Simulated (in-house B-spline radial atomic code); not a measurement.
**Lu²⁺: ionisation energy by several methods**

Aim: the ionisation energy of Lu²⁺ by several methods, each as the difference of two self-consistent energies (Lu²⁺ and the next ion, [Xe] 4f14).

The numbers are computed with in-house B-spline radial atomic code version 1 (scalar-relativistic (X2C), several functionals, spin-polarised; spherical all-electron atom at the radial basis limit), except any that are marked as measured or tabulated.

## Step 1: Starting point

- element: lutetium (Z = 71)
- charge: +2
- electrons: 69
- configuration: [Xe] 4f14 6s1
- nucleus: Fermi, rms radius 5.370 fm

The outer shells:

[Xe] 4f14 6s1
```
[Xe] core
4f [↑↓][↑↓][↑↓][↑↓][↑↓][↑↓][↑↓]
6s [↑ ]
```

Where spins are not typed, each open shell is filled with up spins first.

## Step 2: PW91

Input settings:

```ini
Z = 71
electrons = 69.0
configuration = [Xe] 4f14 6s1
hamiltonian = x2c
method = pw91,pw91
spin_polarised = True
nucleus = fermi
rms_radius = 5.37
mass_number = 175
atomic_mass = 174.940777211
speed_of_light = 137.035999084
```

## Step 3: ωB97X

Changes to the settings of step 2:

```diff
@@ -4,3 +4,3 @@
 hamiltonian = x2c
-method = pw91,pw91
+method = wb97x
 spin_polarised = True
```

## Step 4: B3LYP

Changes to the settings of step 3:

```diff
@@ -4,3 +4,3 @@
 hamiltonian = x2c
-method = wb97x
+method = b3lyp
 spin_polarised = True
```

## Step 5: LDA (PW92)

Changes to the settings of step 4:

```diff
@@ -4,3 +4,3 @@
 hamiltonian = x2c
-method = b3lyp
+method = lda,pw
 spin_polarised = True
```

## Step 6: B97-1

Changes to the settings of step 5:

```diff
@@ -4,3 +4,3 @@
 hamiltonian = x2c
-method = lda,pw
+method = b97_1
 spin_polarised = True
```

## Step 7: BLYP

Changes to the settings of step 6:

```diff
@@ -4,3 +4,3 @@
 hamiltonian = x2c
-method = b97_1
+method = b88,lyp
 spin_polarised = True
```

## Step 8: TPSSh

Changes to the settings of step 7:

```diff
@@ -4,3 +4,3 @@
 hamiltonian = x2c
-method = b88,lyp
+method = tpssh
 spin_polarised = True
```

Q: The tabulated ionisation energy is 20.9594 ± 0.0012 eV (measured; NIST Atomic Spectra Database). What does each method give, and which comes nearest?

**Answer**, as computed:

| method | rung | total energy (hartree) | ΔSCF (eV) | −ε highest (eV) | ΔSCF less tabulated (eV) |
| --- | --- | --- | --- | --- | --- |
| LDA (PW92) | LDA | -14553.2211 | 21.504 | 18.273 (6s up) | +0.545 |
| PW91 | GGA | -14564.3880 | 21.328 | 18.063 (6s up) | +0.369 |
| BLYP | GGA | -14563.7822 | 21.415 | 17.999 (6s up) | +0.456 |
| B3LYP | global hybrid | -14563.1395 | 21.338 | 18.640 (6s up) | +0.378 |
| B97-1 | global hybrid | -14562.7218 | 20.749 | 18.210 (6s up) | -0.210 |
| TPSSh | global hybrid | -14562.3815 | 20.811 | 18.057 (6s up) | -0.148 |
| ωB97X | range-separated hybrid | -14563.6298 | 20.492 | 20.379 (6s up) | -0.467 |

Tables give 20.9594 ± 0.0012 eV (measured; NIST Atomic Spectra Database) for the ionisation energy. TPSSh misses by -0.148 eV, the least, and LDA (PW92) by +0.545 eV (2.6 %), the most. Mean absolute error by rung (exchange-only levels left out): LDA 0.54 eV, GGA 0.41 eV, global hybrid 0.25 eV, range-separated hybrid 0.47 eV. Relativistic terms that these runs lack can be as large as the gaps between close methods, so the nearest may be so by luck. Spin-orbit coupling is left out. For the semilocal functionals minus the highest level recovers only 84 to 85 % of their own ΔSCF value, a mark of self-interaction.

Members of this set that are not shown: 1 did not converge.

**Sources of the measured values.**

From NIST Atomic Spectra Database: ionisation energy of Lu²⁺ 20.9594 eV.

Run times: 7 timed runs behind this took 0.42 to 4.7 s of wall time each (median 0.62 s), on one thread (processor not recorded).
